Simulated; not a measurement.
# CH4AlNOSi: one molecule under many settings

Aim: run CH4AlNOSi under a spread of inputs, and see what each costs and gives.

The runs use an electronic-structure code, Gaussian basis; the settings change from run to run.

**1. The molecule**

The geometry comes from an earlier relaxation with PBE0-D4 in a triple-zeta def2 set; it is a stationary point, not always the lowest conformer.

9 atoms, charge 0, spin multiplicity 1.

Atoms are counted from 1 here; the program's logs count them from 0.

Bond lengths: O1–Al2 1.691 Å, O1–H6 0.956 Å, Al2–C3 1.997 Å, Al2–Si5 2.425 Å, C3–N4 1.280 Å, C3–H7 1.097 Å, N4–Si5 1.792 Å, Si5–H8 1.490 Å, Si5–H9 1.490 Å. Angles: Al2–O1–H6 126.9°, O1–Al2–C3 135.1°, O1–Al2–Si5 154.1°, C3–Al2–Si5 70.8°, Al2–C3–N4 101.8°, Al2–C3–H7 139.7°, N4–C3–H7 118.5°, C3–N4–Si5 113.6°, Al2–Si5–N4 73.8°, Al2–Si5–H8 124.2°, Al2–Si5–H9 124.2°, N4–Si5–H8 110.1°, N4–Si5–H9 110.2°, H8–Si5–H9 106.9°.

**2. SVWN5/6-31G**

Set apart from the defaults: coordinates scaled by 1.12.

in.yaml reads:

```yaml
crystal:
  periodic: [false, false, false]
  atoms:
    - {symbol: O, position_ang: [-0.930796, 2.437764, -1.556548]}
    - {symbol: Al, position_ang: [-0.302406, 0.931534, -0.596019]}
    - {symbol: C, position_ang: [1.712264, 0.129995, -0.046336]}
    - {symbol: N, position_ang: [1.366508, -1.053170, 0.685556]}
    - {symbol: Si, position_ang: [-0.611457, -1.358491, 0.831048]}
    - {symbol: H, position_ang: [-1.951465, 2.698953, -1.745220]}
    - {symbol: H, position_ang: [2.901579, 0.404724, -0.190042]}
    - {symbol: H, position_ang: [-1.068484, -1.410320, 2.434824]}
    - {symbol: H, position_ang: [-1.016512, -2.832956, 0.163585]}
basis:
  gaussian: {orbitals: 6-31G}
hamiltonian: {xc: {name: SVWN5}}
output: {forces: true}
```

Started as:

```sh
$ dft run in.yaml --threads 2 --pin off --events-out ev --progress --plain --max-ram 4352MiB
```

The log of the run:

```text
Functional definition: SVWN5
  name "SVWN5"
  cite "Dirac, Proc. Camb. Phil. Soc. 26, 376 (1930) doi:10.1017/S0305004100016108"
  cite "Slater, Phys. Rev. 81, 385 (1951) doi:10.1103/PhysRev.81.385"
  cite "Vosko, Wilk & Nusair, Can. J. Phys. 58, 1200 (1980) doi:10.1139/p80-159"
  exchange = slater_x
  correlation = vwn5_c
740 factors; integrals over basis functions are off by at most 2.5e-4 eV
mean field evaluation 1: about -18998.8902 eV, gradient 7.6e1 eV
mean field evaluation 2: about -18827.9491 eV, gradient 2.1e2 eV
mean field evaluation 4: about -19005.8063 eV, gradient 4.4e1 eV
mean field evaluation 8: about -19011.7949 eV, gradient 9.4e-1 eV
mean field evaluation 16: about -19011.7866 eV, gradient 3.4e-4 eV
mean field -19011.78659842 eV, -698.6702708403 hartree, gradient 5.6e-5 eV, S^2 0.000000; 0 other end points of the search recorded, 0 dependent functions left out
the calculation of the forces begins
reference -19011.78664039 eV, -698.6702723824 hartree; 26, 26 occupied and 35, 35 virtual orbitals, 740 factors
Total energy: -19011.78664039 eV, -698.6702723824 hartree
Atom 0 at    -0.930796     2.437764    -1.556548 Å, force    -1.854896    -1.106537     0.649221 eV/Å
Atom 1 at    -0.302406     0.931534    -0.596019 Å, force     0.310469     0.709395    -0.438677 eV/Å
Atom 2 at     1.712264     0.129995    -0.046336 Å, force    -0.667199    -3.982652     2.474434 eV/Å
Atom 3 at     1.366508    -1.053170     0.685556 Å, force     0.459919     4.515923    -2.811973 eV/Å
Atom 4 at    -0.611457    -1.358491     0.831048 Å, force     0.807064    -0.073009     0.064353 eV/Å
Atom 5 at    -1.951465     2.698953    -1.745220 Å, force     2.780868    -0.859091     0.606542 eV/Å
Atom 6 at     2.901579     0.404724    -0.190042 Å, force    -2.809005    -0.672919     0.354095 eV/Å
Atom 7 at    -1.068484    -1.410320     2.434824 Å, force     0.512059     0.028436    -1.576401 eV/Å
Atom 8 at    -1.016512    -2.832956     0.163585 Å, force     0.460721     1.440454     0.678405 eV/Å
Dipole moment:    -0.471833     0.171629    -0.118336 e Å
```

Run time: 1 s. Hardware: 2 threads of Intel Xeon at 2.60GHz, shared host.

Largest force 5.340 eV/Å, dipole 2.48 D.

**3. PBE0-DH/def2-SVPD**

This run has charge +1, multiplicity 2, high accuracy.

in.yaml reads:

```yaml
crystal:
  periodic: [false, false, false]
  atoms:
    - {symbol: O, position_ang: [-0.831068, 2.176575, -1.389775]}
    - {symbol: Al, position_ang: [-0.270005, 0.831727, -0.532160]}
    - {symbol: C, position_ang: [1.528807, 0.116067, -0.041372]}
    - {symbol: N, position_ang: [1.220097, -0.940331, 0.612104]}
    - {symbol: Si, position_ang: [-0.545943, -1.212938, 0.742007]}
    - {symbol: H, position_ang: [-1.742379, 2.409779, -1.558232]}
    - {symbol: H, position_ang: [2.590696, 0.361360, -0.169681]}
    - {symbol: H, position_ang: [-0.954004, -1.259215, 2.173950]}
    - {symbol: H, position_ang: [-0.907600, -2.529425, 0.146058]}
basis:
  gaussian: {orbitals: def2-SVPD}
total_charge: 1
magnetization: {spin_polarized: true, initial_magnetization: 1}
hamiltonian: {xc: {name: PBE0-DH}}
accuracy: high
output: {forces: true}
```

The command is unchanged.

The log of the run:

```text
Functional definition: PBE0-DH
  name "PBE0-DH"
  cite "Brémond & Adamo, J. Chem. Phys. 135, 024106 (2011) doi:10.1063/1.3604569"
  cite "Perdew, Burke & Ernzerhof, Phys. Rev. Lett. 77, 3865 (1996) doi:10.1103/PhysRevLett.77.3865"
  parameter a = 1/2
  parameter c = 1/8
  exchange = (1 - a)*pbe_x + a*exact_x
  correlation = (1 - c)*pbe_c + c*(mp2_os + mp2_ss)
2805 factors; integrals over basis functions are off by at most 3.4e-9 eV
mean field evaluation 1: about -19066.7574 eV, gradient 5.9e1 eV
mean field evaluation 2: about -19066.7624 eV, gradient 5.9e1 eV
mean field evaluation 4: about -19080.0335 eV, gradient 1.3e1 eV
mean field evaluation 8: about -19081.1371 eV, gradient 2.1e0 eV
mean field evaluation 16: about -19081.9690 eV, gradient 9.5e-2 eV
mean field evaluation 32: about -19069.6334 eV, gradient 3.1e1 eV
mean field -19081.96967797 eV, -701.2494514417 hartree, gradient 3.1e-8 eV, S^2 0.770939; 1 other end points of the search recorded, 0 dependent functions left out
13 core orbitals not correlated: weight in the atoms' cores, before any rotation towards them, 1.000 or more for the frozen orbitals, at most 0.000 for the correlated occupied ones
reference -19081.96968115 eV, -701.2494515586 hartree; 13, 12 occupied and 117, 118 virtual orbitals, 2805 factors
second order -21.30365891 eV of doubles, -0.00000000 eV of singles
the calculation of the forces begins
Total energy: -19084.63263851 eV, -701.3473134367 hartree
Atom 0 at    -0.831068     2.176575    -1.389775 Å, force     0.436255    -0.625417     0.403559 eV/Å
Atom 1 at    -0.270005     0.831727    -0.532160 Å, force    -0.915053     0.215488    -0.158653 eV/Å
Atom 2 at     1.528807     0.116067    -0.041372 Å, force     1.947335    -1.722297     1.122154 eV/Å
Atom 3 at     1.220097    -0.940331     0.612104 Å, force     0.545614     2.991742    -1.858787 eV/Å
Atom 4 at    -0.545943    -1.212938     0.742007 Å, force    -2.551920    -1.509662     0.886345 eV/Å
Atom 5 at    -1.742379     2.409779    -1.558232 Å, force    -0.086097     0.130977    -0.084099 eV/Å
Atom 6 at     2.590696     0.361360    -0.169681 Å, force     0.208044     0.137734    -0.081058 eV/Å
Atom 7 at    -0.954004    -1.259215     2.173950 Å, force     0.208145     0.178989    -0.133716 eV/Å
Atom 8 at    -0.907600    -2.529425     0.146058 Å, force     0.207678     0.202446    -0.095745 eV/Å
Dipole moment:     0.089426    -0.041196     0.028752 e Å
```

Wall time 54 s (2 threads of Intel Xeon at 2.60GHz, shared host); peak memory 1.1 GiB.

Largest force 3.564 eV/Å, ⟨S²⟩ 0.771.

**4. BHLYP/ANO-RCC-VTZP**

Changes to in.yaml since step 3:

```diff
@@ -13,7 +13,4 @@
 basis:
-  gaussian: {orbitals: def2-SVPD}
-total_charge: 1
-magnetization: {spin_polarized: true, initial_magnetization: 1}
-hamiltonian: {xc: {name: PBE0-DH}}
-accuracy: high
+  gaussian: {orbitals: ANO-RCC-VTZP}
+hamiltonian: {xc: {name: BHLYP}}
 output: {forces: true}
```

The command is unchanged.

The log of the run:

```text
Functional definition: BHLYP
  name "BHLYP"
  cite "Becke, J. Chem. Phys. 98, 1372 (1993) doi:10.1063/1.464304"
  cite "Becke, Phys. Rev. A 38, 3098 (1988) doi:10.1103/PhysRevA.38.3098"
  cite "Lee, Yang & Parr, Phys. Rev. B 37, 785 (1988) doi:10.1103/PhysRevB.37.785"
  parameter a = 0.5
  exchange = (1 - a)*b88_x + a*exact_x
  correlation = lyp_c
1820 factors; their error is unknown
mean field evaluation 1: about -19136.7853 eV, gradient 6.7e1 eV
mean field evaluation 2: about -19128.0706 eV, gradient 9.2e1 eV
mean field evaluation 4: about -19145.2668 eV, gradient 6.1e0 eV
mean field evaluation 8: about -19145.3434 eV, gradient 1.2e-1 eV
mean field evaluation 16: about -19145.5387 eV, gradient 2.5e-4 eV
mean field -19145.53874422 eV, -703.5855715377 hartree, gradient 8.8e-6 eV, S^2 0.000000; 0 other end points of the search recorded, 0 dependent functions left out
the calculation of the forces begins
reference -19145.53896474 eV, -703.5855796417 hartree; 26, 26 occupied and 188, 188 virtual orbitals, 1820 factors
Total energy: -19145.53896474 eV, -703.5855796417 hartree
Relativity: scalar
Atom 0 at    -0.831068     2.176575    -1.389775 Å, force    -0.470591    -0.065274     0.029783 eV/Å
Atom 1 at    -0.270005     0.831727    -0.532160 Å, force     0.075466     0.018341    -0.009991 eV/Å
Atom 2 at     1.528807     0.116067    -0.041372 Å, force     0.084667    -0.336298     0.212152 eV/Å
Atom 3 at     1.220097    -0.940331     0.612104 Å, force     0.003463     0.485191    -0.302667 eV/Å
Atom 4 at    -0.545943    -1.212938     0.742007 Å, force     0.071196    -0.171427     0.109063 eV/Å
Atom 5 at    -1.742379     2.409779    -1.558232 Å, force     0.526473    -0.093086     0.071245 eV/Å
Atom 6 at     2.590696     0.361360    -0.169681 Å, force    -0.384623    -0.091271     0.047559 eV/Å
Atom 7 at    -0.954004    -1.259215     2.173950 Å, force     0.050888     0.014963    -0.257603 eV/Å
Atom 8 at    -0.907600    -2.529425     0.146058 Å, force     0.043061     0.238860     0.100458 eV/Å
Dipole moment:    -0.426131     0.268511    -0.177794 e Å
```

Wall time 12 s (2 threads of Intel Xeon at 2.60GHz, shared host); peak memory 0.84 GiB.

Largest force 0.572 eV/Å, dipole 2.57 D.

**5. wB97/cc-pVTZ-DK**

Changes to in.yaml since step 4:

```diff
@@ -13,4 +13,3 @@
 basis:
-  gaussian: {orbitals: ANO-RCC-VTZP}
-hamiltonian: {xc: {name: BHLYP}}
-output: {forces: true}
+  gaussian: {orbitals: cc-pVTZ-DK}
+hamiltonian: {xc: {name: wB97}}
```

Launched as before.

The log of the run:

```text
Functional definition: wB97
  name "wB97"
  cite "Chai & Head-Gordon, J. Chem. Phys. 128, 084106 (2008) doi:10.1063/1.2834918"
  cite "Becke, J. Chem. Phys. 107, 8554 (1997) doi:10.1063/1.475007"
  parameter omega = 0.4/bohr
  parameter cx1 = 1.13116
  parameter cx2 = -2.74915
  parameter cx3 = 12.0900
  parameter cx4 = -5.71642
  parameter css1 = -2.55352
  parameter css2 = 11.8926
  parameter css3 = -26.9452
  parameter css4 = 17.0927
  parameter cos1 = 3.99051
  parameter cos2 = -17.0066
  parameter cos3 = 1.07292
  parameter cos4 = 8.88211
  # The coefficients of nought are those of the uniform gas.
  exchange = spin_sum(e_x_unif_sr(omega)*poly(b97_u_x, 1, cx1, cx2, cx3, cx4)) + exact_x_lr(omega)
  correlation = spin_sum(e_c_pw_same_spin*poly(b97_u_same, 1, css1, css2, css3, css4))
      + integral(e_c_pw_opposite_spin*poly(b97_u_opposite, 1, cos1, cos2, cos3, cos4))
1289 factors; their error is unknown
421 factors; integrals over basis functions are off by at most 2.6e-5 eV
mean field evaluation 1: about -19138.8731 eV, gradient 6.3e1 eV
mean field evaluation 2: about -19137.0144 eV, gradient 7.3e1 eV
mean field evaluation 4: about -19146.2805 eV, gradient 2.6e0 eV
mean field evaluation 8: about -19146.3014 eV, gradient 1.1e-1 eV
mean field evaluation 16: about -19146.2550 eV, gradient 2.2e-4 eV
mean field -19146.25498491 eV, -703.6118928978 hartree, gradient 3.1e-5 eV, S^2 0.000000; 0 other end points of the search recorded, 0 dependent functions left out
reference -19146.25497243 eV, -703.6118924389 hartree; 26, 26 occupied and 188, 188 virtual orbitals, 1289 factors
Total energy: -19146.25497243 eV, -703.6118924389 hartree
Relativity: scalar
```

Wall time 8 s (2 threads of Intel Xeon at 2.60GHz, shared host); peak memory 0.43 GiB.

(Continued in part 2 of 2.)
